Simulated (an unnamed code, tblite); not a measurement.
# Cd7S7 zinc blende off disc (Cd₇S₇): spin-state energies by level

Is the singlet the ground state of Cd7S7 zinc blende off disc (Cd₇S₇)? Other spin states are computed and compared level by level.

Computed with the unnamed code, Gaussian basis. Level: as each input shows.

Plan: triplet, at the geometry of the singlet (GFN1-xTB, GFN2-xTB, PBE0-D4/def2-TZVP, PBE-D4/def2-TZVP); the singlet's energies come from earlier runs.

1 further run of the same task is left out (set aside as unsound or not needed).

## 1. The relaxed structure

The geometry is that of the singlet, from an earlier relaxation (PBE-D4/def2-SVP).

14 atoms, charge 0, spin multiplicity 1.

Bond lengths: Cd1–S8 2.369 Å, Cd1–S9 2.373 Å, Cd2–S10 2.308 Å, Cd2–S11 2.482 Å, Cd3–S8 2.392 Å, Cd3–S10 2.467 Å, Cd3–S14 2.840 Å, Cd4–S11 2.526 Å, Cd4–S14 2.347 Å, Cd5–S12 2.391 Å, Cd5–S13 2.467 Å, Cd5–S14 2.844 Å, Cd6–S9 2.373 Å, Cd6–S12 2.369 Å, Cd7–S11 2.483 Å, Cd7–S13 2.308 Å. Angles: S8–Cd1–S9 173.8°, S10–Cd2–S11 169.3°, S8–Cd3–S10 143.6°, S8–Cd3–S14 100.4°, S10–Cd3–S14 116.0°, S11–Cd4–S14 131.7°, S12–Cd5–S13 143.8°, S12–Cd5–S14 100.5°, S13–Cd5–S14 115.7°, S9–Cd6–S12 173.7°, S11–Cd7–S13 169.2°, Cd1–S8–Cd3 96.4°, Cd1–S9–Cd6 88.8°, Cd2–S10–Cd3 93.7°, Cd2–S11–Cd4 79.5°, Cd2–S11–Cd7 86.2°, Cd4–S11–Cd7 79.5°, Cd5–S12–Cd6 96.5° and more.

Cd takes a core potential in the def2 sets. No spin-orbit coupling is included.

## 2. Triplet at the fixed geometry, GFN1-xTB

Tight binding, by tblite at 300 K electronic temperature and without a spin-polarisation term:

```python
tblite.interface.Calculator('GFN1-xTB', numbers, positions, charge=0, uhf=2).singlepoint()
```

Energy -869.1775 eV.

## 3. Triplet at the fixed geometry, GFN2-xTB

Tight binding, by tblite at 300 K electronic temperature and without a spin-polarisation term:

```python
tblite.interface.Calculator('GFN2-xTB', numbers, positions, charge=0, uhf=2).singlepoint()
```

Energy -735.6038 eV.

## 4. Triplet at the fixed geometry, PBE0-D4/def2-TZVP

File in.yaml:

```yaml
crystal:
  periodic: [false, false, false]
  atoms:
    - {symbol: Cd, position_ang: [-3.442881, 1.104609, 0.344540]}
    - {symbol: Cd, position_ang: [1.043468, -3.454644, 0.133019]}
    - {symbol: Cd, position_ang: [-1.839791, -1.800214, -0.918364]}
    - {symbol: Cd, position_ang: [0.815644, -0.810432, 1.926380]}
    - {symbol: Cd, position_ang: [1.806876, 1.835310, -0.914658]}
    - {symbol: Cd, position_ang: [-1.087439, 3.444787, 0.366368]}
    - {symbol: Cd, position_ang: [3.446938, -1.059691, 0.117365]}
    - {symbol: S, position_ang: [-4.018706, -0.814017, -0.920648]}
    - {symbol: S, position_ang: [-3.105518, 3.109001, 1.568208]}
    - {symbol: S, position_ang: [-0.595109, -3.865043, -1.440064]}
    - {symbol: S, position_ang: [2.597901, -2.599946, 1.869566]}
    - {symbol: S, position_ang: [0.847085, 4.024943, -0.872685]}
    - {symbol: S, position_ang: [3.850182, 0.568771, -1.468028]}
    - {symbol: S, position_ang: [-0.318670, 0.316566, 0.208992]}
basis:
  gaussian: {orbitals: def2-TZVP, fitting: {mean_field: def2-universal-jkfit}}
magnetization: {spin_polarized: true, initial_magnetization: 2}
hamiltonian: {xc: pbe0, dispersion: d4}
scf: {omitted_lower_state_checks: [starts]}
output: {orbitals: {seedname: orbitals}}
```

Run with:

```sh
dft run in.yaml --threads 2 --pin off --events-out ev --progress --plain --max-ram 32768MiB --backend cuda --devices 0, --max-vram 18GiB
```

Standard output:

```text
Functional definition: PBE0
  name "PBE0"
  cite "Adamo & Barone, J. Chem. Phys. 110, 6158 (1999) doi:10.1063/1.478522"
  cite "Perdew, Burke & Ernzerhof, Phys. Rev. Lett. 77, 3865 (1996) doi:10.1103/PhysRevLett.77.3865"
  parent pbe
  parameter a = 0.25
  parameter kappa = 0.804
  parameter beta = 0.06672455060314922
  exchange = (1 - a)*pbe_x(kappa = kappa, mu = beta*pi^2/3) + a*exact_x
  correlation = pbe_c(beta = beta)
these checks for a lower state are left out or cut short: starts
2681 factors; integrals over basis functions are off by at most 5.2e-1 eV
mean field evaluation 1: about -107774.1611 eV, gradient 5.2e1 eV
mean field evaluation 2: about -107710.9395 eV, gradient 1.1e2 eV
mean field evaluation 4: about -107788.0295 eV, gradient 1.1e1 eV
mean field evaluation 8: about -107788.8547 eV, gradient 2.2e0 eV
mean field evaluation 16: about -107788.9030 eV, gradient 2.9e0 eV
mean field evaluation 32: about -107789.0365 eV, gradient 1.1e-5 eV
mean field -107789.03647654 eV, -3961.1740284796 hartree, gradient 7.8e-6 eV, S^2 2.013853; 0 other end points of the search recorded, 0 dependent functions left out
reference -107789.03652546 eV, -3961.1740302777 hartree; 127, 125 occupied and 412, 414 virtual orbitals, 2681 factors
Total energy: -107790.26074442 eV, -3961.2190194947 hartree
Checks for a lower state left out: starts
```

Run time: 22 s. Hardware: 1 × H100 (card shared with other runs) with 2 threads of AMD EPYC 7R13, shared host; peak host memory 1.2 GiB.

From the report: HOMO -4.47 eV, LUMO -5.98 eV (over both spins; with the spin held, an empty level of the minority spin lies below the top filled one); ⟨S²⟩ 2.014 (pure: 2.00).

## 5. Triplet at the fixed geometry, PBE-D4/def2-TZVP

start.molden holds the orbitals of an earlier run on this state, given as this run's starting guess.

in.yaml, as its differences from that of step 4:

```diff
@@ -18,5 +18,5 @@
 basis:
-  gaussian: {orbitals: def2-TZVP, fitting: {mean_field: def2-universal-jkfit}}
+  gaussian: {orbitals: def2-TZVP, fitting: {mean_field: def2-universal-jkfit}, initial_orbitals: start.molden}
 magnetization: {spin_polarized: true, initial_magnetization: 2}
-hamiltonian: {xc: pbe0, dispersion: d4}
+hamiltonian: {xc: pbe, dispersion: d4}
 scf: {omitted_lower_state_checks: [starts]}
```

Launched as before.

Standard output:

```text
Functional definition: PBE
  name "PBE"
  cite "Perdew, Burke & Ernzerhof, Phys. Rev. Lett. 77, 3865 (1996) doi:10.1103/PhysRevLett.77.3865"
  parent pbe
  parameter kappa = 0.804
  parameter beta = 0.06672455060314922
  exchange = pbe_x(kappa = kappa, mu = beta*pi^2/3)
  correlation = pbe_c(beta = beta)
these checks for a lower state are left out or cut short: starts
2681 factors; integrals over basis functions are off by at most 5.2e-1 eV
mean field evaluation 1: about -107784.9896 eV, gradient 1.5e1 eV
mean field evaluation 2: about -107785.5609 eV, gradient 8.2e-1 eV
mean field evaluation 4: about -107785.6026 eV, gradient 3.6e-1 eV
mean field evaluation 8: about -107785.6036 eV, gradient 2.2e-5 eV
mean field evaluation 16: about -107785.6036 eV, gradient 3.4e-6 eV
mean field -107785.60358085 eV, -3961.0478718903 hartree, gradient 3.4e-6 eV, S^2 2.004170; 0 other end points of the search recorded, 0 dependent functions left out
reference -107785.60364590 eV, -3961.0478742806 hartree; 127, 125 occupied and 412, 414 virtual orbitals, 2681 factors
Total energy: -107786.96519894 eV, -3961.0979104319 hartree
Checks for a lower state left out: starts
```

Wall time 11 s (1 × H100 (card shared with other runs) with 2 threads of AMD EPYC 7R13, shared host); peak host memory 1.2 GiB.

HOMO -3.96 eV, LUMO -5.92 eV (over both spins; with the spin held, an empty level of the minority spin lies below the top filled one); ⟨S²⟩ 2.004 (pure: 2.00).

## 6. Triplet less singlet, vertical

The singlet's energies are those of its earlier runs, whose logs aren't repeated here.

| level | triplet less singlet, vertical (eV) | time |
| --- | --- | --- |
| GFN1-xTB | +2.031 | – |
| GFN2-xTB | +1.277 | – |
| PBE-D4/def2-TZVP | +1.399 | 19 s |
| PBE0-D4/def2-TZVP | +1.886 | 36 s |

Times add the two runs. Tight binding without a spin term can't rank spin states.

## 7. Outcome

| quantity | value |
| --- | --- |
| triplet less singlet, vertical, functionals in def2-TZVP | +1.399 (PBE-D4) to +1.886 eV (PBE0-D4) |

**Reading.** All functionals put the triplet above the singlet, over a spread of 0.487 eV. The checks for a lower triplet were left out, so another state of that spin may lie lower. These are electronic energies, without zero-point motion, entropy or surroundings.
